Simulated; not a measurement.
**Mg2NiH4: lattice vibrations and screening**

The task, for Mg2NiH4: find the equilibrium cell, tighten the relaxation for response calculations and compute the phonons at Γ and, if it has a gap, its response to an electric field.

Method: DFT PBE, scalar-relativistic, plane waves, PAW.

## Step 1: The system as given

The structure is monoclinic, space group C2/c (No. 15). Conventional cell: a = 14.224 Å, b = 6.343 Å, c = 6.420 Å, α = 90.00°, β = 113.33°, γ = 90.00°. Mg (site symmetry 1) has 7 H at 2.06 to 2.32 Å as nearest neighbours. Mg (site symmetry 2) is surrounded by 6 H at 2.15 to 2.44 Å. Mg (site symmetry 2) is surrounded by 6 H at 2.00 to 2.22 Å. Ni (site symmetry 1) has 4 H at 1.53 to 1.55 Å as nearest neighbours. H (site symmetry 1) is surrounded by 1 Ni at 1.55 Å and 3 Mg at 2.09 to 2.21 Å. H (site symmetry 1) is surrounded by 1 Ni at 1.54 Å and 2 Mg at 2.06 to 2.07 Å. H (site symmetry 1) is surrounded by 1 Ni at 1.54 Å and 3 Mg at 2.00 to 2.22 Å. H (site symmetry 1) is surrounded by 1 Ni at 1.53 Å and 3 Mg at 2.14 to 2.20 Å.

Structure file:

```cif
data_structure
_symmetry_space_group_name_H-M 'P 1'
_symmetry_Int_Tables_number 1
_cell_length_a 7.7871
_cell_length_b 7.7871
_cell_length_c 6.4197
_cell_angle_alpha 111.207
_cell_angle_beta 111.207
_cell_angle_gamma 48.069
_cell_volume 265.92
loop_
_atom_site_label
_atom_site_type_symbol
_atom_site_fract_x
_atom_site_fract_y
_atom_site_fract_z
_atom_site_occupancy
Mg1 Mg 0.77606 0.75202 0.08045 1
Mg2 Mg 0.24798 0.22394 0.41955 1
Mg3 Mg 0.22394 0.24798 0.91955 1
Mg4 Mg 0.75202 0.77606 0.58045 1
Mg5 Mg 0.97694 0.02306 0.25000 1
Mg6 Mg 0.02306 0.97694 0.75000 1
Mg7 Mg 0.47443 0.52557 0.25000 1
Mg8 Mg 0.52557 0.47443 0.75000 1
Ni1 Ni 0.88969 0.35010 0.08192 1
Ni2 Ni 0.64990 0.11031 0.41808 1
Ni3 Ni 0.11031 0.64990 0.91808 1
Ni4 Ni 0.35010 0.88969 0.58192 1
H1 H 0.90060 0.51530 0.30320 1
H2 H 0.48470 0.09940 0.19680 1
H3 H 0.09940 0.48470 0.69680 1
H4 H 0.51530 0.90060 0.80320 1
H5 H 0.82320 0.45425 0.87777 1
H6 H 0.54575 0.17680 0.62223 1
H7 H 0.17680 0.54575 0.12223 1
H8 H 0.45425 0.82320 0.37777 1
H9 H 0.72021 0.30034 0.05250 1
H10 H 0.69966 0.27979 0.44750 1
H11 H 0.27979 0.69966 0.94750 1
H12 H 0.30034 0.72021 0.55250 1
H13 H 0.13505 0.11328 0.07757 1
H14 H 0.88672 0.86495 0.42243 1
H15 H 0.86495 0.88672 0.92243 1
H16 H 0.11328 0.13505 0.57757 1
```

Source of the structure: the Materials Project (structure only).

## Step 2: Probe: one point at the start

input.yaml reads:

```yaml
crystal:
  lattice:
    - [7.1119271102, -3.17159551, 0.0]
    - [7.1119271102, 3.17159551, 0.0]
    - [-2.5427199775, 0.0, 5.8946578942]
  atoms:
    - { symbol: Mg, position: [0.77605724, 0.7520194, 0.08044942] }
    - { symbol: Mg, position: [0.2479806, 0.22394276, 0.41955058] }
    - { symbol: Mg, position: [0.22394276, 0.2479806, 0.91955058] }
    - { symbol: Mg, position: [0.7520194, 0.77605724, 0.58044942] }
    - { symbol: Mg, position: [0.97694389, 0.02305611, 0.25] }
    - { symbol: Mg, position: [0.02305611, 0.97694389, 0.75] }
    - { symbol: Mg, position: [0.47442948, 0.52557052, 0.25] }
    - { symbol: Mg, position: [0.52557052, 0.47442948, 0.75] }
    - { symbol: Ni, position: [0.88968833, 0.3501016, 0.08192445] }
    - { symbol: Ni, position: [0.6498984, 0.11031167, 0.41807555] }
    - { symbol: Ni, position: [0.11031167, 0.6498984, 0.91807555] }
    - { symbol: Ni, position: [0.3501016, 0.88968833, 0.58192445] }
    - { symbol: H, position: [0.90059622, 0.5152957, 0.30320256] }
    - { symbol: H, position: [0.4847043, 0.09940378, 0.19679744] }
    - { symbol: H, position: [0.09940378, 0.4847043, 0.69679744] }
    - { symbol: H, position: [0.5152957, 0.90059622, 0.80320256] }
    - { symbol: H, position: [0.82320036, 0.45425282, 0.87777267] }
    - { symbol: H, position: [0.54574718, 0.17679964, 0.62222733] }
    - { symbol: H, position: [0.17679964, 0.54574718, 0.12222733] }
    - { symbol: H, position: [0.45425282, 0.82320036, 0.37777267] }
    - { symbol: H, position: [0.72021066, 0.30034348, 0.05250394] }
    - { symbol: H, position: [0.69965652, 0.27978934, 0.44749606] }
    - { symbol: H, position: [0.27978934, 0.69965652, 0.94749606] }
    - { symbol: H, position: [0.30034348, 0.72021066, 0.55250394] }
    - { symbol: H, position: [0.13505219, 0.11327732, 0.07756646] }
    - { symbol: H, position: [0.88672268, 0.86494781, 0.42243354] }
    - { symbol: H, position: [0.86494781, 0.88672268, 0.92243354] }
    - { symbol: H, position: [0.11327732, 0.13505219, 0.57756646] }
basis:
  ecutwfc: 420
kpoints:
  mp_grid: { grid: [4, 4, 4] }
hamiltonian:
  xc: pbe
scf:
  occupations: { method: gaussian, width: 0.1 }
output:
  forces: true
  stress: true
  eigenvalues: true
```

Launch:

```
$ dft run input.yaml --threads 8 --pin off --max-ram 22528MiB --backend cpu --events-out ev --progress --plain --runs-dir out
```

Standard output:

```text
[... 38 lines left out ...]
SCF 1 converged in 9 iterations: F = -39010.103474 eV  dr2 = 1.38e-8
SCF converged after 9 iterations
Free energy (F): -39010.103474 eV
Harris-Foulkes:  -39010.103474 eV  (|F-HF|=6.50e-9)
Internal energy: -39010.103474 eV  (E = F + TS)
E sigma→0 (E₀):  -39010.103474 eV
Fermi energy:    7.581229 eV
--- Per-component energies (eV) ---
  E_band       = -4676.892412
  E_kinetic    = 1976.511280
  E_local      = -33507.296104  (includes V_loc(G=0)·N_el)
  E_nonlocal   = 3313.157497
  E_hartree    = 13402.865006
  E_xc         = -727.322280
  E_vxc        = -939.358308  (∫ρ·V_xc dr)
  E_paw        = -8860.381038  (= ΣΔE_a)
  E_vpaw       = -2325.634750  (= ΣTr[D̂ρ^β])
  E_aug_tail   = -0.018121  (compensation charges beyond the density's cutoff)
  E_ewald      = -14607.619713
  E_smearing   = -0.000000  (= −TS)
  E_closure    = 0.000000  (closes the sum)
  Σ components = -39010.103474   (vs F -39010.103474, Δ=0.00e0)
--- Forces (eV/Å), atoms counted from 1 ---
  atom   1  Mg    -0.03031564    -0.00219029    -0.01482279
  atom   2  Mg     0.03031564    -0.00219029     0.01482279
  atom   3  Mg     0.03031564     0.00219029     0.01482279
  atom   4  Mg    -0.03031564     0.00219029    -0.01482279
  atom   5  Mg    -0.00000000    -0.00974984     0.00000000
  atom   6  Mg     0.00000000     0.00974984     0.00000000
  atom   7  Mg     0.00000000    -0.03625736     0.00000000
  atom   8  Mg    -0.00000000     0.03625736    -0.00000000
  atom   9  Ni    -0.02177673     0.07161174     0.05516906
  atom  10  Ni     0.02177673     0.07161174    -0.05516906
  atom  11  Ni     0.02177673    -0.07161174    -0.05516906
  atom  12  Ni    -0.02177673    -0.07161174     0.05516906
  atom  13  H      0.07769620     0.03777884     0.13454995
  atom  14  H     -0.07769620     0.03777884    -0.13454995
  atom  15  H     -0.07769620    -0.03777884    -0.13454995
  atom  16  H      0.07769620    -0.03777884     0.13454995
  atom  17  H      0.10257946     0.05140343    -0.17892614
  atom  18  H     -0.10257946     0.05140343     0.17892614
  atom  19  H     -0.10257946    -0.05140343     0.17892614
  atom  20  H      0.10257946    -0.05140343    -0.17892614
  atom  21  H     -0.17431890     0.02653612    -0.04206267
  atom  22  H      0.17431890     0.02653612     0.04206267
  atom  23  H      0.17431890    -0.02653612     0.04206267
  atom  24  H     -0.17431890    -0.02653612    -0.04206267
  atom  25  H      0.00117728    -0.21521166    -0.00810233
  atom  26  H     -0.00117728    -0.21521166     0.00810233
  atom  27  H     -0.00117728     0.21521166     0.00810233
  atom  28  H      0.00117728     0.21521166    -0.00810233
  max |Σ_I F_I| component: 5.55e-17 eV/Å
--- Stress (GPa, compression-positive) ---
        2.392385      -0.000000       0.040156
       -0.000000       2.475442      -0.000000
        0.040156      -0.000000       2.556732
  P = ⅓ Tr σ = 2.4749 GPa (24.749 kbar)
--- Band table (eV; the first three rows and the last of 24) ---
  k-point 0: bands = ["-96.1472", "-96.1472", "-96.1472", "-96.1472", "-68.7742", "-68.7735", "-68.7733", "-68.7726", "-68.7374", "-68.7366", "-68.6302", "-68.6294", "-56.6000", "-56.6000", "-56.6000", "-56.6000", "-56.5564", "-56.5564", "-56.5564", "-56.5564", "-56.4978", "-56.4978", "-56.4978", "-56.4978", "-35.5592", "-35.5557", "-35.5554", "-35.5518", "-35.5363", "-35.5349", "-35.5240", "-35.5240", "-35.5082", "-35.5032", "-35.5025", "-35.5021", "-35.4962", "-35.4960", "-35.4877", "-35.4867", "-35.4851", "-35.4796", "-35.3901", "-35.3889", "-35.3880", "-35.3856", "-35.3826", "-35.3713", "-2.5038", "0.0515", "0.1672", "0.3946", "0.5612", "0.9726", "1.0894", "1.2098", "1.4687", "1.6008", "1.6917", "2.2718", "2.3324", "2.5199", "2.8780", "2.9117", "4.2277", "4.4459", "4.5624", "4.5659", "4.7737", "4.7908", "4.8017", "5.1552", "5.1592", "5.1654", "5.2623", "5.3494", "5.4270", "5.5264", "5.5922", "5.6324", "5.7734", "6.4428", "6.6402", "6.7362", "8.9276", "8.9659", "9.3685", "9.7397", "10.1073", "10.1405", "10.7320", "10.8102", "11.0552", "11.1497", "11.5754", "11.6435", "11.8288"]
  k-point 1: bands = ["-96.1472", "-96.1472", "-96.1472", "-96.1472", "-68.7741", "-68.7734", "-68.7733", "-68.7727", "-68.7373", "-68.7367", "-68.6301", "-68.6295", "-56.6000", "-56.6000", "-56.6000", "-56.6000", "-56.5564", "-56.5564", "-56.5564", "-56.5564", "-56.4978", "-56.4978", "-56.4978", "-56.4978", "-35.5584", "-35.5558", "-35.5548", "-35.5521", "-35.5346", "-35.5336", "-35.5260", "-35.5257", "-35.5070", "-35.5031", "-35.5030", "-35.5022", "-35.4962", "-35.4961", "-35.4872", "-35.4862", "-35.4854", "-35.4811", "-35.3900", "-35.3891", "-35.3865", "-35.3854", "-35.3821", "-35.3735", "-2.2653", "-0.5623", "-0.1046", "0.1613", "0.8596", "0.9407", "1.2079", "1.3017", "1.6937", "1.7778", "1.9378", "1.9776", "2.3910", "2.5754", "2.7874", "2.8734", "4.4766", "4.5552", "4.5788", "4.6217", "4.7505", "4.7722", "4.8551", "5.0570", "5.0579", "5.1061", "5.2704", "5.3555", "5.5939", "5.6285", "5.6501", "5.7812", "5.9001", "6.0307", "6.4968", "6.6094", "8.4774", "9.1686", "9.4238", "9.9962", "10.1249", "10.2986", "10.9075", "10.9413", "11.1510", "11.2587", "11.3007", "11.7837", "12.0490"]
  k-point 2: bands = ["-96.1472", "-96.1472", "-96.1472", "-96.1472", "-68.7737", "-68.7737", "-68.7730", "-68.7730", "-68.7370", "-68.7370", "-68.6298", "-68.6298", "-56.6000", "-56.6000", "-56.6000", "-56.6000", "-56.5564", "-56.5564", "-56.5564", "-56.5564", "-56.4978", "-56.4978", "-56.4978", "-56.4978", "-35.5570", "-35.5570", "-35.5531", "-35.5531", "-35.5304", "-35.5304", "-35.5299", "-35.5299", "-35.5046", "-35.5046", "-35.5025", "-35.5025", "-35.4963", "-35.4963", "-35.4862", "-35.4862", "-35.4842", "-35.4842", "-35.3895", "-35.3895", "-35.3853", "-35.3853", "-35.3785", "-35.3785", "-1.5775", "-1.5775", "-0.0979", "-0.0979", "0.9740", "0.9740", "1.4072", "1.4072", "1.8535", "1.8535", "1.9987", "1.9987", "2.3209", "2.3209", "2.8625", "2.8625", "4.6076", "4.6076", "4.7295", "4.7295", "4.7716", "4.7716", "4.9575", "4.9575", "5.0143", "5.0143", "5.3766", "5.3766", "5.4843", "5.4843", "5.8213", "5.8213", "6.0070", "6.0070", "6.3480", "6.3480", "9.1856", "9.1856", "9.4223", "9.4223", "10.3304", "10.3304", "10.8930", "10.8930", "11.1783", "11.1783", "11.9124", "11.9124", "11.9818"]
  k-point 23: bands = ["-96.1472", "-96.1472", "-96.1472", "-96.1472", "-68.7737", "-68.7737", "-68.7730", "-68.7730", "-68.7370", "-68.7370", "-68.6298", "-68.6298", "-56.6000", "-56.6000", "-56.6000", "-56.6000", "-56.5564", "-56.5564", "-56.5564", "-56.5564", "-56.4978", "-56.4978", "-56.4978", "-56.4978", "-35.5570", "-35.5570", "-35.5531", "-35.5531", "-35.5305", "-35.5305", "-35.5298", "-35.5298", "-35.5047", "-35.5047", "-35.5024", "-35.5024", "-35.4963", "-35.4963", "-35.4862", "-35.4862", "-35.4842", "-35.4842", "-35.3895", "-35.3895", "-35.3853", "-35.3853", "-35.3785", "-35.3785", "-1.4844", "-1.4844", "-0.3313", "-0.3313", "0.9838", "0.9838", "1.5027", "1.5027", "1.6091", "1.6091", "2.2565", "2.2565", "2.4316", "2.4316", "2.8528", "2.8528", "4.5502", "4.5502", "4.6942", "4.6942", "4.8140", "4.8140", "4.9553", "4.9553", "5.1321", "5.1321", "5.3177", "5.3177", "5.4822", "5.4822", "5.9043", "5.9043", "6.1123", "6.1123", "6.2349", "6.2349", "8.8595", "8.8595", "9.5266", "9.5266", "10.2010", "10.2010", "10.8437", "10.8437", "11.1795", "11.1795", "11.6188", "11.6188", "12.1053"]
```

It took 4.9 s on 8 threads of Arm Neoverse V2, shared host; peak memory 1.6 GiB.

Read-out: pressure 2.5 GPa, largest force 0.22 eV/Å, gap on this mesh 1.69 eV. The gap decides the next run's mesh: 6×6×6 points and a smearing of 0.02 eV.

(Continued in part 2 of 4.)
